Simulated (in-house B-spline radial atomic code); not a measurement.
# Fm¹¹⁺: excited configurations

How much energy does it take to promote electrons of Fm¹¹⁺ to other shells? Each configuration is solved by itself and compared with the reference.

The numbers are computed with in-house B-spline radial atomic code version 1 (Dirac-Hartree-Fock, average of configuration, Fermi nucleus, basis-set limit), except any that are marked as measured or tabulated.

### Step 1. The atom as given

| Property | Result |
| --- | --- |
| element | fermium (Z = 100) |
| charge | +11 |
| electrons | 89 |
| configuration | [Xe] 4f14 5d10 5f7 6s2 6p2 |
| Hamiltonian | Dirac-Coulomb |
| nucleus | Fermi, rms radius 5.885 fm |

Outer shells as boxes (Hund's rule):

[Xe] 4f14 5d10 5f7 6s2 6p2
```
[Xe] core
4f [↑↓][↑↓][↑↓][↑↓][↑↓][↑↓][↑↓]
5d [↑↓][↑↓][↑↓][↑↓][↑↓]
5f [↑ ][↑ ][↑ ][↑ ][↑ ][↑ ][↑ ]
6s [↑↓]
6p [↑ ][↑ ][  ]
```

The boxes draw the filling by Hund's rule, which heavy ions in jj coupling don't follow; these runs average over all states of the configuration.

Settings, as recorded:

```ini
Z = 100
electrons = 89.0
configuration = [Xe] 4f14 5d10 5f7 6s2 6p2
hamiltonian = dirac
method = hf
spin_polarised = False
nucleus = fermi
rms_radius = 5.885171946257791
mass_number = 257
atomic_mass = 257.095105419
speed_of_light = 137.035999084
```

This reference run was done before. Its total energy is -34830.489675 hartree, and its levels are (the highest eight at most):

```tsv
orbital	occupation	energy (eV)	<r> (bohr)
5p3/2	4	-479.03	0.6607
5d3/2	4	-350.78	0.7133
5d5/2	6	-335.44	0.7380
6s1/2	2	-234.78	1.143
6p1/2	0.666667	-206.49	1.214
5f5/2	3	-192.93	0.8910
5f7/2	4	-190.42	0.9053
6p3/2	1.33333	-182.39	1.357
```

### Step 2. Run with [Xe] 4f14 5d10 5f7 6s2 6p1 7d1

Settings: those of step 1 with these lines changed.

```diff
@@ -2,3 +2,3 @@
 electrons = 89.0
-configuration = [Xe] 4f14 5d10 5f7 6s2 6p2
+configuration = [Xe] 4f14 5d10 5f7 6s2 6p1 7d1
 hamiltonian = dirac
```

Main fields of the result record, rounded:

```text
{
  "status": "converged",
  "iterations": 10,
  "energy [hartree]": {"total": -34826.6053702, "kinetic": 44796.5875364, "nuclear": -91268.4982543, "coulomb": 12179.0196991, "exact_exchange": -533.714351367},
  "breit [hartree]": {"gaunt": 57.19635, "retardation": -5.961708, "frequency_dependence": -1.506208},
  "qed [hartree]": {"self_energy": 49.22799, "uehling": -14.08533, "wichmann_kroll": 0.8180585},
  "recoil [hartree]": 0.04030892,
  "total_with_corrections [hartree]": -34740.8759001,
  "orbitals [hartree, bohr; first row names the columns]": [
    ["name", "occ", "eps", "<r>"],
    ["1s1/2", 2.0, -5263.7892, 0.012005],
    ["2s1/2", 2.0, -1029.2546, 0.049463],
    ["2p1/2", 2.0, -994.89713, 0.039566],
    ["2p3/2", 4.0, -779.84441, 0.050913],
    ["3s1/2", 2.0, -275.47978, 0.12929],
    ["3p1/2", 2.0, -259.73747, 0.12091],
    ["3p3/2", 4.0, -208.66411, 0.14112],
    ["3d3/2", 4.0, -184.38288, 0.12126],
    ["3d5/2", 6.0, -174.63792, 0.12707],
    ["4s1/2", 2.0, -80.668492, 0.27892],
    ["4p1/2", 2.0, -73.32675, 0.27606],
    ["4p3/2", 4.0, -59.292841, 0.31347],
    ["4d3/2", 4.0, -47.769867, 0.30729],
    ["4d5/2", 6.0, -45.263916, 0.31817],
    ["5s1/2", 2.0, -24.706335, 0.56875],
    ["5p1/2", 2.0, -21.573814, 0.58612],
    ["5p3/2", 4.0, -17.919778, 0.66023],
    ["4f5/2", 6.0, -30.06835, 0.30132],
    ["4f7/2", 8.0, -29.381797, 0.3065],
    ["5d3/2", 4.0, -13.206821, 0.7118],
    ["5d5/2", 6.0, -12.642537, 0.73637],
    ["5f5/2", 3.0, -7.3901848, 0.88427],
    ["5f7/2", 4.0, -7.2978737, 0.89814],
    ["6s1/2", 2.0, -8.8426923, 1.1345],
    ["6p1/2", 0.33333, -7.8358446, 1.2037],
    ["6p3/2", 0.66667, -6.9333248, 1.3418],
    ["7d3/2", 0.4, -3.1292125, 2.7073],
    ["7d5/2", 0.6, -3.0769538, 2.756]
  ],
  "sum_r [bohr^k]": {"-1": 912.9806, "1": 37.24269, "2": 32.63761},
  "energy_minus_base [hartree]": 3.88430484,
  "energy_minus_base_with_corrections [hartree]": 3.87526666
}
```

Wall time 3 s (1 thread, shared host).

energy_minus_base is the energy less that of the reference run.

Radial density 4πr²n(r) and radial functions P(r) = rR(r):

```tsv
r (bohr)	4πr²n	5f7/2	6p3/2	7d5/2
0.00158	61.21	0.0000	0.0049	0.0000
0.00250	95.78	0.0000	0.0110	0.0001
0.00395	134.4	0.0000	0.0239	0.0003
0.00625	161.0	0.0000	0.0497	0.0012
0.00989	157.5	0.0002	0.0961	0.0041
0.0156	141.2	0.0012	0.1633	0.0129
0.0247	167.0	0.0058	0.2215	0.0367
0.0392	197.0	0.0258	0.1756	0.0874
0.0620	161.8	0.0960	-0.0672	0.1529
0.0980	193.7	0.2782	-0.3051	0.1426
0.155	140.9	0.5546	-0.0112	-0.0581
0.245	146.0	0.5809	0.4274	-0.2278
0.388	76.51	-0.0950	-0.2051	0.0781
0.615	49.95	-1.0145	-0.5234	0.3223
0.973	22.49	-1.0672	0.6940	-0.2599
1.54	3.534	-0.4323	0.9426	-0.3620
2.43	0.5152	-0.0519	0.2056	0.6571
3.85	0.1860	-0.0008	0.0053	0.4409
6.10	0.0004486	0.0000	0.0000	0.0223
9.65	7.378e-10	0.0000	0.0000	0.0000
```

Clear maxima of the radial density (full grid of the record): 0.0079, 0.039, 0.098, 0.24, 3.1 bohr.

X-ray form factor of the spherical density:

```tsv
sinθ/λ (1/Å)	f (electrons)
0	89.000
0.1	86.768
0.2	81.483
0.3	74.892
0.4	67.776
0.6	54.985
0.8	45.790
1	39.194
1.4	29.883
1.8	23.036
2.5	15.877
4	10.247
6	5.882
```

### Step 3. Configuration [Xe] 4f14 5d10 5f7 6s2 6p1 6g1

Settings: those of step 2 with these lines changed.

```diff
@@ -2,3 +2,3 @@
 electrons = 89.0
-configuration = [Xe] 4f14 5d10 5f7 6s2 6p1 7d1
+configuration = [Xe] 4f14 5d10 5f7 6s2 6p1 6g1
 hamiltonian = dirac
```

From the record:

```text
{
  "status": "converged",
  "iterations": 10,
  "energy [hartree]": {"total": -34825.7385396, "kinetic": 44795.6655075, "nuclear": -91265.4946044, "coulomb": 12177.80327, "exact_exchange": -533.712712691},
  "breit [hartree]": {"gaunt": 57.19417, "retardation": -5.961353, "frequency_dependence": -1.506206},
  "qed [hartree]": {"self_energy": 49.22801, "uehling": -14.08535, "wichmann_kroll": 0.8180598},
  "recoil [hartree]": 0.04030741,
  "total_with_corrections [hartree]": -34740.0108975,
  "orbitals [hartree, bohr; first row names the columns]": [
    ["name", "occ", "eps", "<r>"],
    ["1s1/2", 2.0, -5263.8195, 0.012005],
    ["2s1/2", 2.0, -1029.2833, 0.049463],
    ["2p1/2", 2.0, -994.92639, 0.039566],
    ["2p3/2", 4.0, -779.87285, 0.050912],
    ["3s1/2", 2.0, -275.50169, 0.12929],
    ["3p1/2", 2.0, -259.76002, 0.12091],
    ["3p3/2", 4.0, -208.68515, 0.14112],
    ["3d3/2", 4.0, -184.40531, 0.12125],
    ["3d5/2", 6.0, -174.65989, 0.12707],
    ["4s1/2", 2.0, -80.681297, 0.27891],
    ["4p1/2", 2.0, -73.339676, 0.27605],
    ["4p3/2", 4.0, -59.304196, 0.31345],
    ["4d3/2", 4.0, -47.781326, 0.30727],
    ["4d5/2", 6.0, -45.274898, 0.31815],
    ["5s1/2", 2.0, -24.709092, 0.56875],
    ["5p1/2", 2.0, -21.576508, 0.58613],
    ["5p3/2", 4.0, -17.922553, 0.6603],
    ["4f5/2", 6.0, -30.080896, 0.30129],
    ["4f7/2", 8.0, -29.394115, 0.30647],
    ["5d3/2", 4.0, -13.210446, 0.71199],
    ["5d5/2", 6.0, -12.646329, 0.7366],
    ["5f5/2", 3.0, -7.3986, 0.88507],
    ["5f7/2", 4.0, -7.3065024, 0.89899],
    ["6s1/2", 2.0, -8.8509646, 1.1355],
    ["6p1/2", 0.33333, -7.844822, 1.2053],
    ["6p3/2", 0.66667, -6.9454911, 1.3439],
    ["6g7/2", 0.44444, -2.2313966, 3.0317],
    ["6g9/2", 0.55556, -2.2321267, 3.0334]
  ],
  "sum_r [bohr^k]": {"-1": 912.9506, "1": 37.55017, "2": 35.13055},
  "energy_minus_base [hartree]": 4.75113544,
  "energy_minus_base_with_corrections [hartree]": 4.74026922
}
```

Run time: 3.2 s. Hardware: 1 thread, shared host.

### Step 4. [Xe] 4f13 5d10 5f7 6s2 6p2 7s1

Settings: those of step 3 with these lines changed.

```diff
@@ -2,3 +2,3 @@
 electrons = 89.0
-configuration = [Xe] 4f14 5d10 5f7 6s2 6p1 6g1
+configuration = [Xe] 4f13 5d10 5f7 6s2 6p2 7s1
 hamiltonian = dirac
```

From the record:

```text
{
  "status": "converged",
  "iterations": 9,
  "energy [hartree]": {"total": -34806.2061724, "kinetic": 44782.9893518, "nuclear": -91159.2055668, "coulomb": 12099.7279003, "exact_exchange": -529.717857716},
  "breit [hartree]": {"gaunt": 57.21362, "retardation": -5.965717, "frequency_dependence": -1.507895},
  "qed [hartree]": {"self_energy": 49.24503, "uehling": -14.08916, "wichmann_kroll": 0.8182791},
  "recoil [hartree]": 0.04032607,
  "total_with_corrections [hartree]": -34720.4516856,
  "orbitals [hartree, bohr; first row names the columns]": [
    ["name", "occ", "eps", "<r>"],
    ["1s1/2", 2.0, -5264.9408, 0.012005],
    ["2s1/2", 2.0, -1030.5201, 0.049465],
    ["2p1/2", 2.0, -996.13671, 0.039568],
    ["2p3/2", 4.0, -781.1141, 0.050916],
    ["3s1/2", 2.0, -276.83756, 0.12928],
    ["3p1/2", 2.0, -261.08758, 0.1209],
    ["3p3/2", 4.0, -210.0054, 0.14109],
    ["3d3/2", 4.0, -185.71719, 0.12123],
    ["3d5/2", 6.0, -175.97368, 0.12703],
    ["4s1/2", 2.0, -81.742951, 0.27824],
    ["4p1/2", 2.0, -74.394848, 0.27531],
    ["4p3/2", 4.0, -60.26093, 0.31238],
    ["4d3/2", 4.0, -48.726045, 0.3059],
    ["4d5/2", 6.0, -46.194547, 0.31663],
    ["5s1/2", 2.0, -25.19774, 0.56394],
    ["5p1/2", 2.0, -22.039147, 0.58054],
    ["5p3/2", 4.0, -18.291966, 0.65334],
    ["4f5/2", 5.5714, -31.120301, 0.29864],
    ["4f7/2", 7.4286, -30.423466, 0.30368],
    ["5d3/2", 4.0, -13.524628, 0.70197],
    ["5d5/2", 6.0, -12.937946, 0.72579],
    ["5f5/2", 3.0, -7.5912948, 0.86063],
    ["5f7/2", 4.0, -7.4897349, 0.87407],
    ["6s1/2", 2.0, -8.9833123, 1.1214],
    ["6p1/2", 0.66667, -7.9055781, 1.1896],
    ["6p3/2", 1.3333, -6.9713289, 1.3295],
    ["7s1/2", 1.0, -4.5507372, 2.04]
  ],
  "sum_r [bohr^k]": {"-1": 911.8878, "1": 37.10877, "2": 29.91458},
  "energy_minus_base [hartree]": 24.2835026,
  "energy_minus_base_with_corrections [hartree]": 24.2994812
}
```

Wall time 2.6 s (1 thread, shared host).

### Step 5. Configuration [Xe] 4f14 5d10 5f7 6s2 6p1 8g1

Settings: those of step 4 with these lines changed.

```diff
@@ -2,3 +2,3 @@
 electrons = 89.0
-configuration = [Xe] 4f13 5d10 5f7 6s2 6p2 7s1
+configuration = [Xe] 4f14 5d10 5f7 6s2 6p1 8g1
 hamiltonian = dirac
```

From the record:

```text
{
  "status": "converged",
  "iterations": 10,
  "energy [hartree]": {"total": -34824.7488166, "kinetic": 44794.7245268, "nuclear": -91246.8743403, "coulomb": 12161.0748796, "exact_exchange": -533.673882757},
  "breit [hartree]": {"gaunt": 57.1947, "retardation": -5.961426, "frequency_dependence": -1.506212},
  "qed [hartree]": {"self_energy": 49.22815, "uehling": -14.08538, "wichmann_kroll": 0.8180617},
  "recoil [hartree]": 0.0403061,
  "total_with_corrections [hartree]": -34739.0206207,
  "orbitals [hartree, bohr; first row names the columns]": [
    ["name", "occ", "eps", "<r>"],
    ["1s1/2", 2.0, -5264.0062, 0.012005],
    ["2s1/2", 2.0, -1029.4705, 0.049463],
    ["2p1/2", 2.0, -995.11345, 0.039566],
    ["2p3/2", 4.0, -780.06009, 0.050912],
    ["3s1/2", 2.0, -275.69033, 0.12929],
    ["3p1/2", 2.0, -259.94847, 0.12091],
    ["3p3/2", 4.0, -208.87403, 0.14112],
    ["3d3/2", 4.0, -184.59379, 0.12125],
    ["3d5/2", 6.0, -174.8485, 0.12707],
    ["4s1/2", 2.0, -80.872899, 0.27891],
    ["4p1/2", 2.0, -73.53115, 0.27605],
    ["4p3/2", 4.0, -59.496223, 0.31346],
    ["4d3/2", 4.0, -47.973163, 0.30728],
    ["4d5/2", 6.0, -45.466893, 0.31815],
    ["5s1/2", 2.0, -24.90297, 0.56872],
    ["5p1/2", 2.0, -21.77007, 0.58609],
    ["5p3/2", 4.0, -18.115424, 0.66018],
    ["4f5/2", 6.0, -30.272445, 0.3013],
    ["4f7/2", 8.0, -29.585745, 0.30648],
    ["5d3/2", 4.0, -13.401923, 0.71171],
    ["5d5/2", 6.0, -12.837383, 0.73626],
    ["5f5/2", 3.0, -7.5844687, 0.88343],
    ["5f7/2", 4.0, -7.4919872, 0.89725],
    ["6s1/2", 2.0, -9.0300769, 1.1337],
    ["6p1/2", 0.33333, -8.0210844, 1.2028],
    ["6p3/2", 0.66667, -7.1158589, 1.3404],
    ["8g7/2", 0.44444, -1.2409452, 6.3116],
    ["8g9/2", 0.55556, -1.2407665, 6.3149]
  ],
  "sum_r [bohr^k]": {"-1": 912.7644, "1": 40.80871, "2": 70.06119},
  "energy_minus_base [hartree]": 5.74085842,
  "energy_minus_base_with_corrections [hartree]": 5.73054606
}
```

It took 3.2 s on 1 thread, shared host.

### Step 6. Run with [Xe] 4f14 5d9 5f7 6s2 6p3

Settings: those of step 5 with these lines changed.

```diff
@@ -2,3 +2,3 @@
 electrons = 89.0
-configuration = [Xe] 4f14 5d10 5f7 6s2 6p1 8g1
+configuration = [Xe] 4f14 5d9 5f7 6s2 6p3
 hamiltonian = dirac
```

From the record:

```text
{
  "status": "converged",
  "iterations": 10,
  "energy [hartree]": {"total": -34825.1304323, "kinetic": 44797.8748558, "nuclear": -91267.8681711, "coulomb": 12177.3796452, "exact_exchange": -532.516762116},
  "breit [hartree]": {"gaunt": 57.20696, "retardation": -5.963011, "frequency_dependence": -1.507565},
  "qed [hartree]": {"self_energy": 49.23319, "uehling": -14.08625, "wichmann_kroll": 0.8181223},
  "recoil [hartree]": 0.04031379,
  "total_with_corrections [hartree]": -34739.3886802,
  "orbitals [hartree, bohr; first row names the columns]": [
    ["name", "occ", "eps", "<r>"],
    ["1s1/2", 2.0, -5263.8197, 0.012005],
    ["2s1/2", 2.0, -1029.3234, 0.049463],
    ["2p1/2", 2.0, -994.96279, 0.039566],
    ["2p3/2", 4.0, -779.91417, 0.050912],
    ["3s1/2", 2.0, -275.53778, 0.12929],
    ["3p1/2", 2.0, -259.79887, 0.1209],
    ["3p3/2", 4.0, -208.72116, 0.14111],
    ["3d3/2", 4.0, -184.43953, 0.12126],
    ["3d5/2", 6.0, -174.69361, 0.12707],
    ["4s1/2", 2.0, -80.707922, 0.27889],
    ["4p1/2", 2.0, -73.366563, 0.27602],
    ["4p3/2", 4.0, -59.330032, 0.3134],
    ["4d3/2", 4.0, -47.796886, 0.30756],
    ["4d5/2", 6.0, -45.289996, 0.31846],
    ["5s1/2", 2.0, -24.680398, 0.56729],
    ["5p1/2", 2.0, -21.527875, 0.58428],
    ["5p3/2", 4.0, -17.846122, 0.65815],
    ["4f5/2", 6.0, -30.101057, 0.30117],
    ["4f7/2", 8.0, -29.413992, 0.30634],
    ["5d3/2", 3.6, -13.153206, 0.70926],
    ["5d5/2", 5.4, -12.58209, 0.73323],
    ["5f5/2", 3.0, -7.2806803, 0.87881],
    ["5f7/2", 4.0, -7.1828561, 0.89253],
    ["6s1/2", 2.0, -8.811959, 1.1352],
    ["6p1/2", 1.0, -7.7151422, 1.203],
    ["6p3/2", 2.0, -6.7990551, 1.3432]
  ],
  "sum_r [bohr^k]": {"-1": 912.9743, "1": 36.29497, "2": 27.34038},
  "energy_minus_base [hartree]": 5.35924278,
  "energy_minus_base_with_corrections [hartree]": 5.36248656
}
```

It took 2.6 s on 1 thread, shared host.

### Step 7. The excitation energies

| net move | configuration | energy above the reference (eV) | with Breit, QED, recoil (eV) | largest <r> (bohr) |
| --- | --- | --- | --- | --- |
| 6p → 7d | [Xe] 4f14 5d10 5f7 6s2 6p1 7d1 | 105.70 | 105.45 | 2.76 |
| 6p → 6g | [Xe] 4f14 5d10 5f7 6s2 6p1 6g1 | 129.28 | 128.99 | 3.03 |
| 5d → 6p | [Xe] 4f14 5d9 5f7 6s2 6p3 | 145.83 | 145.92 | 1.34 |
| 6p → 8g | [Xe] 4f14 5d10 5f7 6s2 6p1 8g1 | 156.22 | 155.94 | 6.31 |
| 4f → 7s | [Xe] 4f13 5d10 5f7 6s2 6p2 7s1 | 660.79 | 661.22 | 2.04 |

Quantum defects of the promoted electron, δ = n − ζ/√(−2ε) with ζ = 12 and ε its orbital energy in hartree:

| promotion | δ |
| --- | --- |
| 6p → 7d | 2.179 |
| 6p → 8g | 0.383 |
| 4f → 7s | 3.022 |

The energies run from 105.70 eV (6p → 7d) to 660.79 eV (4f → 7s). 1 of them lies more than 2 % above the ionisation threshold that Koopmans' theorem gives (182.39 eV), where such states can decay by emitting an electron. Of those tabulated, the defect is largest for 7s (3.02) and least for 8g (0.38): low angular momentum penetrates the core, high angular momentum stays outside it. Two partly filled shells share a symmetry and can mix in the average, which may lower the energy, for: 4f → 7s. These are averages over configurations, without correlation, not spectroscopic levels.
